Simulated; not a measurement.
# BGeO (quartet): the correlation ladder at a displaced geometry (v2), cc-pVDZ

Aim: climb from Hartree-Fock through coupled cluster for BGeO (quartet) at one geometry and basis, and see what each rung misses.

Method: cc-pVDZ, core rule «outside noble gas», up to 16 orbitals frozen; program: unnamed code, Gaussian basis.

The runs, in order: UHF; CCSD(T) on ROHF; CCSD(T) on UHF; BCCD(T) on ROHF; CISD; CCSDT(Q) on ROHF; CCSDT(Q) on UHF.

32 further runs of the same task are left out: 6 for a known fault of the program, 11 that didn't finish, 15 set aside as unsound or not needed.

### Step 1. What is computed

The geometry is a PBE0/def2-TZVP stationary point (not a proven minimum) with its atoms shifted at random (size 0.100 Å). No spin-orbit coupling is included. The filled d shell of Ge may be among the frozen orbitals whatever the setting's name suggests; the logs give the count.

3 atoms, charge 0, spin multiplicity 4.

Atoms are counted from 1 here; the program's logs count them from 0.

Bond lengths: B1–Ge2 1.871 Å, Ge2–O3 1.632 Å. Angles: B1–Ge2–O3 172.1°.

In the tables R marks a restricted open-shell determinant and U an unrestricted one; energies count from the table's Hartree-Fock row.

### Step 2. UHF

File in.yaml:

```yaml
crystal:
  periodic: [false, false, false]
  atoms:
    - {symbol: B, position_ang: [0.084376, 0.005225, 1.785398]}
    - {symbol: Ge, position_ang: [-0.080498, 0.013599, -0.077909]}
    - {symbol: O, position_ang: [-0.003878, -0.018825, -1.707489]}
basis:
  gaussian: {orbitals: cc-pVDZ}
magnetization: {spin_polarized: true, initial_magnetization: 3}
hamiltonian: {xc: hf}
output: {orbitals: {seedname: orbitals}}
```

Command:

```sh
> dft run in.yaml --threads 1 --pin off --events-out ev --progress --plain --max-ram 2393MiB
```

The program printed:

```text
Functional definition: HF
  name "HF"
  cite "Fock, Z. Phys. 61, 126 (1930) doi:10.1007/BF01340294"
  parent pbe
  exchange = exact_x
  correlation = 0
591 factors; integrals over basis functions are off by at most 1.1e-3 eV
mean field evaluation 1: about -59171.0075 eV, gradient 2.9e1 eV
mean field evaluation 2: about -59171.0508 eV, gradient 2.9e1 eV
mean field evaluation 4: about -59176.2700 eV, gradient 4.5e0 eV
mean field evaluation 8: about -59176.9295 eV, gradient 7.8e-1 eV
mean field evaluation 16: about -59176.9609 eV, gradient 2.2e-5 eV
mean field evaluation 32: about -59175.6919 eV, gradient 3.5e0 eV
mean field evaluation 64: about -59174.7714 eV, gradient 1.1e0 eV
mean field evaluation 96: about -59171.5964 eV, gradient 5.1e0 eV
mean field evaluation 128: about -59173.7865 eV, gradient 2.5e0 eV
mean field evaluation 160: about -59150.2434 eV, gradient 4.4e1 eV
mean field -59176.96091488 eV, -2174.7132020371 hartree, gradient 2.4e-5 eV, S^2 3.777197; 2 other end points of the search recorded, 0 dependent functions left out
reference -59176.96091488 eV, -2174.7132020371 hartree; 24, 21 occupied and 31, 34 virtual orbitals, 591 factors
Total energy: -59176.96091488 eV, -2174.7132020371 hartree
```

Run time: 2.4 s. Hardware: 1 thread of Arm Neoverse V2, shared host.

From the report: ⟨S²⟩ of the determinant 3.777 (pure quartet: 3.75).

### Step 3. CCSD(T) on ROHF

Changes to in.yaml since step 2:

```diff
@@ -8,4 +8,4 @@
   gaussian: {orbitals: cc-pVDZ}
-magnetization: {spin_polarized: true, initial_magnetization: 3}
-hamiltonian: {xc: hf}
-output: {orbitals: {seedname: orbitals}}
+magnetization: {spin_polarized: false, initial_magnetization: 3}
+correlation: {method: ccsd_t, electrons: outside_noble_gas}
+output: {forces: true}
```

The command is unchanged.

The program printed, shortened:

```text
Functional definition: HF
  name "HF"
  cite "Fock, Z. Phys. 61, 126 (1930) doi:10.1007/BF01340294"
  parent pbe
[...]
591 factors; integrals over basis functions are off by at most 1.1e-3 eV
[...]
mean field -59176.89387762 eV, -2174.7107384630 hartree, gradient 3.8e-6 eV, S^2 3.750000; 5 other end points of the search recorded, 0 dependent functions left out
[...]
determinant -59176.89387762 eV, -2174.7107384630 hartree, with singles and doubles -59185.68286322 eV, -2175.0337277266 hartree
determinant -59174.48187557 eV, -2174.6220990229 hartree, with singles and doubles -59182.85359120 eV, -2174.9297538977 hartree
determinant -59173.74328326 eV, -2174.5949562562 hartree, with singles and doubles -59181.97329465 eV, -2174.8974035960 hartree
16 core orbitals not correlated: weight in the atoms' cores, before any rotation towards them, 0.988 or more for the frozen orbitals, at most 0.010 for the correlated occupied ones
reference -59176.89387762 eV, -2174.7107384630 hartree; 8, 5 occupied and 31, 34 virtual orbitals, 591 factors
second order -8.54483063 eV of doubles, -0.02673611 eV of singles
cycle   1  -8.79221333 eV  change   -3.2e-3 eV  update   4.1e-3
[...]
cycle  13  -8.79619825 eV  change    5.4e-9 eV  update   6.7e-7
perturbative correction -0.44382307 eV, -0.0163101971 hartree
[...]
Total energy: -59186.13389894 eV, -2175.0503029835 hartree
Atom 0 at     0.084376     0.005225     1.785398 Å, force    -0.040638     0.017824     0.919155 eV/Å
Atom 1 at    -0.080498     0.013599    -0.077909 Å, force     0.127407    -0.020630     0.201550 eV/Å
Atom 2 at    -0.003878    -0.018825    -1.707489 Å, force    -0.086770     0.002805    -1.120705 eV/Å
Dipole moment:    -0.051635     0.012521     0.282209 e Å
```

Run time: 20 s. Hardware: 1 thread of Arm Neoverse V2, shared host.

From the report: correlation -9.2400 eV; T1 0.042; largest double amplitude 0.05.

### Step 4. CCSD(T) on UHF

Changes to in.yaml since step 3:

```diff
@@ -8,3 +8,3 @@
   gaussian: {orbitals: cc-pVDZ}
-magnetization: {spin_polarized: false, initial_magnetization: 3}
+magnetization: {spin_polarized: true, initial_magnetization: 3}
 correlation: {method: ccsd_t, electrons: outside_noble_gas}
```

Launched as before.

The program printed, shortened:

```text
Functional definition: HF
  name "HF"
  cite "Fock, Z. Phys. 61, 126 (1930) doi:10.1007/BF01340294"
  parent pbe
[...]
591 factors; integrals over basis functions are off by at most 1.1e-3 eV
[...]
mean field -59176.96091488 eV, -2174.7132020371 hartree, gradient 8.8e-6 eV, S^2 3.777197; 15 other end points of the search recorded, 0 dependent functions left out
determinant -59176.96091488 eV, -2174.7132020371 hartree, with singles and doubles -59185.69106844 eV, -2175.0340292631 hartree
determinant -59174.96197018 eV, -2174.6397421742 hartree, with singles and doubles -59182.83904427 eV, -2174.9292193077 hartree
determinant -59174.93961923 eV, -2174.6389207919 hartree, with singles and doubles -59182.84173821 eV, -2174.9293183082 hartree
determinant -59174.86018167 eV, -2174.6360015156 hartree, with singles and doubles -59182.95612075 eV, -2174.9335217890 hartree
[...]
16 core orbitals not correlated: weight in the atoms' cores, before any rotation towards them, 0.987 or more for the frozen orbitals, at most 0.012 for the correlated occupied ones
reference -59176.96091488 eV, -2174.7132020371 hartree; 8, 5 occupied and 31, 34 virtual orbitals, 591 factors
second order -8.48722110 eV of doubles, -0.00000000 eV of singles
cycle   1  -8.73196347 eV  change   -1.8e-3 eV  update   2.5e-3
[...]
cycle  13  -8.73330252 eV  change    3.7e-8 eV  update   3.6e-7
perturbative correction -0.43699981 eV, -0.0160594466 hartree
[...]
Total energy: -59186.13121721 eV, -2175.0502044319 hartree
Atom 0 at     0.084376     0.005225     1.785398 Å, force    -0.043468     0.018368     0.922143 eV/Å
Atom 1 at    -0.080498     0.013599    -0.077909 Å, force     0.134958    -0.022310     0.173443 eV/Å
Atom 2 at    -0.003878    -0.018825    -1.707489 Å, force    -0.091490     0.003942    -1.095586 eV/Å
Dipole moment:    -0.052628     0.012763     0.287754 e Å
```

Run time: 26 s. Hardware: 1 thread of Arm Neoverse V2, shared host.

From the report: ⟨S²⟩ of the determinant 3.777 (pure quartet: 3.75); correlation -9.1703 eV; T1 0.036; largest double amplitude 0.05.

### Step 5. BCCD(T) on ROHF

Changes to in.yaml since step 4:

```diff
@@ -8,4 +8,3 @@
   gaussian: {orbitals: cc-pVDZ}
-magnetization: {spin_polarized: true, initial_magnetization: 3}
-correlation: {method: ccsd_t, electrons: outside_noble_gas}
-output: {forces: true}
+magnetization: {spin_polarized: false, initial_magnetization: 3}
+correlation: {method: bccd_t, electrons: outside_noble_gas}
```

Same command.

The program printed, shortened:

```text
Functional definition: HF
  name "HF"
  cite "Fock, Z. Phys. 61, 126 (1930) doi:10.1007/BF01340294"
  parent pbe
[...]
591 factors; integrals over basis functions are off by at most 1.1e-3 eV
[...]
mean field -59176.89387762 eV, -2174.7107384630 hartree, gradient 3.8e-6 eV, S^2 3.750000; 5 other end points of the search recorded, 0 dependent functions left out
[...]
determinant -59176.89387762 eV, -2174.7107384630 hartree, with singles and doubles -59185.68286322 eV, -2175.0337277266 hartree
determinant -59174.48187557 eV, -2174.6220990229 hartree, with singles and doubles -59182.85359120 eV, -2174.9297538977 hartree
determinant -59173.74328326 eV, -2174.5949562562 hartree, with singles and doubles -59181.97329465 eV, -2174.8974035960 hartree
16 core orbitals not correlated: weight in the atoms' cores, before any rotation towards them, 0.988 or more for the frozen orbitals, at most 0.010 for the correlated occupied ones
reference -59176.89387762 eV, -2174.7107384630 hartree; 8, 5 occupied and 31, 34 virtual orbitals, 591 factors
second order -8.54483063 eV of doubles, -0.02673611 eV of singles
cycle   1  -8.65897275 eV  change    1.3e-1 eV  update   4.5e-2
[...]
cycle  12  -8.71442121 eV  change   -6.8e-6 eV  update   1.3e-5
perturbative correction -0.53350447 eV, -0.0196059276 hartree
Total energy: -59186.14180330 eV, -2175.0505934634 hartree
```

It took 17 s on 1 thread of Arm Neoverse V2, shared host.

From the report: correlation -9.2479 eV; largest double amplitude 0.05.

### Step 6. CISD

Changes to in.yaml since step 5:

```diff
@@ -9,2 +9,2 @@
 magnetization: {spin_polarized: false, initial_magnetization: 3}
-correlation: {method: bccd_t, electrons: outside_noble_gas}
+correlation: {active_space: {ras: {orbitals: [5, 3, 31], electrons: 13, max_holes: 2, max_particles: 2}, fixed_orbitals: true}}
```

The command is unchanged.

The program printed, shortened:

```text
Functional definition: HF
  name "HF"
  cite "Fock, Z. Phys. 61, 126 (1930) doi:10.1007/BF01340294"
  parent pbe
[...]
591 factors; integrals over basis functions are off by at most 1.1e-3 eV
[...]
mean field -59176.89387762 eV, -2174.7107384630 hartree, gradient 3.8e-6 eV, S^2 3.750000; 4 other end points of the search recorded, 0 dependent functions left out
reference -59176.89387762 eV, -2174.7107384630 hartree; 24, 21 occupied and 31, 34 virtual orbitals, 591 factors
state -59184.85985705 eV, -2175.0034828078 hartree
Total energy: -59184.85985705 eV, -2175.0034828078 hartree
```

Wall time 18 s (1 thread of Arm Neoverse V2, shared host).

From the report: 160,212 determinants.

### Step 7. CCSDT(Q) on ROHF

Changes to in.yaml since step 6:

```diff
@@ -9,2 +9,2 @@
 magnetization: {spin_polarized: false, initial_magnetization: 3}
-correlation: {active_space: {ras: {orbitals: [5, 3, 31], electrons: 13, max_holes: 2, max_particles: 2}, fixed_orbitals: true}}
+correlation: {method: ccsdt_q, electrons: outside_noble_gas}
```

Launched as before.

The program printed, shortened:

```text
Functional definition: HF
  name "HF"
  cite "Fock, Z. Phys. 61, 126 (1930) doi:10.1007/BF01340294"
  parent pbe
[...]
1012 factors; integrals over basis functions are off by at most 2.0e-7 eV
[...]
mean field -59176.89409724 eV, -2174.7107465340 hartree, gradient 3.9e-6 eV, S^2 3.750000; 6 other end points of the search recorded, 0 dependent functions left out
[...]
determinant -59176.89409724 eV, -2174.7107465340 hartree, with singles and doubles -59185.68308527 eV, -2175.0337358866 hartree
determinant -59174.48208834 eV, -2174.6221068419 hartree, with singles and doubles -59182.85380206 eV, -2174.9297616467 hartree
determinant -59173.74350430 eV, -2174.5949643789 hartree, with singles and doubles -59181.97352377 eV, -2174.8974120162 hartree
16 core orbitals not correlated: weight in the atoms' cores, before any rotation towards them, 0.988 or more for the frozen orbitals, at most 0.010 for the correlated occupied ones
reference -59176.89409724 eV, -2174.7107465340 hartree; 8, 5 occupied and 31, 34 virtual orbitals, 1012 factors
second order -8.54483673 eV of doubles, -0.02673606 eV of singles
cycle   1  -8.14731914 eV  change    4.2e-1 eV  update   1.9e-1
[...]
cycle  26  -9.28276443 eV  change    6.3e-7 eV  update   6.9e-7
perturbative correction -0.03645187 eV, -0.0013395817 hartree
Total energy: -59186.21331354 eV, -2175.0532214164 hartree
```

Run time: 64 s. Hardware: 1 thread of Arm Neoverse V2, shared host; peak memory 0.62 GiB.

From the report: correlation -9.3192 eV; T1 0.044; largest double amplitude 0.06.

### Step 8. CCSDT(Q) on UHF

Changes to in.yaml since step 7:

```diff
@@ -8,3 +8,3 @@
   gaussian: {orbitals: cc-pVDZ}
-magnetization: {spin_polarized: false, initial_magnetization: 3}
+magnetization: {spin_polarized: true, initial_magnetization: 3}
 correlation: {method: ccsdt_q, electrons: outside_noble_gas}
```

Same command.

The program printed, shortened:

```text
Functional definition: HF
  name "HF"
  cite "Fock, Z. Phys. 61, 126 (1930) doi:10.1007/BF01340294"
  parent pbe
[...]
1012 factors; integrals over basis functions are off by at most 2.0e-7 eV
[...]
mean field -59176.96113409 eV, -2174.7132100927 hartree, gradient 9.3e-6 eV, S^2 3.777197; 15 other end points of the search recorded, 0 dependent functions left out
determinant -59176.96113409 eV, -2174.7132100927 hartree, with singles and doubles -59185.69129024 eV, -2175.0340374140 hartree
determinant -59174.96218477 eV, -2174.6397500603 hartree, with singles and doubles -59182.83926383 eV, -2174.9292273763 hartree
determinant -59174.93983499 eV, -2174.6389287210 hartree, with singles and doubles -59182.84195772 eV, -2174.9293263751 hartree
determinant -59174.86039439 eV, -2174.6360093330 hartree, with singles and doubles -59182.95633302 eV, -2174.9335295897 hartree
[...]
determinant -59173.99250864 eV, -2174.6041151198 hartree, with singles and doubles -59181.94426127 eV, -2174.8963366391 hartree
determinant -59173.54420591 eV, -2174.5876402983 hartree, with singles and doubles -59181.99018050 eV, -2174.8980241397 hartree
determinant -59173.47319567 eV, -2174.5850307203 hartree, with singles and doubles -59182.09141995 eV, -2174.9017446208 hartree
16 core orbitals not correlated: weight in the atoms' cores, before any rotation towards them, 0.987 or more for the frozen orbitals, at most 0.012 for the correlated occupied ones
reference -59176.96113409 eV, -2174.7132100927 hartree; 8, 5 occupied and 31, 34 virtual orbitals, 1012 factors
second order -8.48722690 eV of doubles, -0.00000000 eV of singles
cycle   1  -8.11351598 eV  change    3.7e-1 eV  update   1.8e-1
[...]
cycle  23  -9.21556231 eV  change    5.4e-7 eV  update   1.4e-6
perturbative correction -0.07106265 eV, -0.0026115041 hartree
Total energy: -59186.24775904 eV, -2175.0544872650 hartree
```

Run time: 66 s. Hardware: 1 thread of Arm Neoverse V2, shared host; peak memory 0.49 GiB.

From the report: ⟨S²⟩ of the determinant 3.777 (pure quartet: 3.75); correlation -9.2866 eV; T1 0.038; largest double amplitude 0.06.

### Step 9. The ladder

No level here is safe as a reference; RCCSDT(Q) serves as a yardstick only. Rows without a time come out of other runs: HF, MP2 and CCSD of CCSD(T), CCSDT of CCSDT(Q). The times of RCCSD(T), UCCSD(T) include forces.

Differences are taken before rounding.

| method | energy from the lowest RHF (meV) | from RCCSDT(Q) (meV) | time |
| --- | --- | --- | --- |
| RHF | 0.0 | +9319.4 |  |
| UHF | -67.0 | +9252.4 |  |
| RMP2 | -8571.6 | +747.9 |  |
| UMP2 | -8554.3 | +765.2 |  |
| RCCSD | -8796.2 | +523.2 |  |
| UCCSD | -8800.3 | +519.1 |  |
| RCCSD(T) | -9240.0 | +79.4 | 20 s |
| UCCSD(T) | -9237.3 | +82.1 | 26 s |
| BCCD(T) | -9247.9 | +71.5 | 17 s |
| RCCSDT | -9283.0 | +36.5 |  |
| UCCSDT | -9282.8 | +36.6 |  |
| RCCSDT(Q) | -9319.4 | 0 | 64 s |
| UCCSDT(Q) | -9353.9 | -34.4 | 66 s |

Among the levels timed on like hardware and quicker than the yardstick, those that no quicker one beats, quickest first: BCCD(T) (17 s, +71.5 meV).

Not comparable, so not listed: CISD (they don't share determinant, frozen orbitals or solution with the rows shown, or repeat one).

### Step 10. Outcome

| quantity | value |
| --- | --- |
| RCCSDT(Q) below the RHF energy | -9.3194 eV |
| RMP2 from RCCSDT(Q) | +747.9 meV |
| UMP2 from RCCSDT(Q) | +765.2 meV |
| RCCSD from RCCSDT(Q) | +523.2 meV |
| RCCSD(T) from RCCSDT(Q) | +79.4 meV |
| UCCSD(T) from RCCSDT(Q) | +82.1 meV |
| UCCSDT(Q) from RCCSDT(Q) | -34.4 meV |
| T1 diagnostic | 0.042 |

**Reading.** RCCSD(T) misses by +79.4 meV, 0.9 % of the correlation energy.
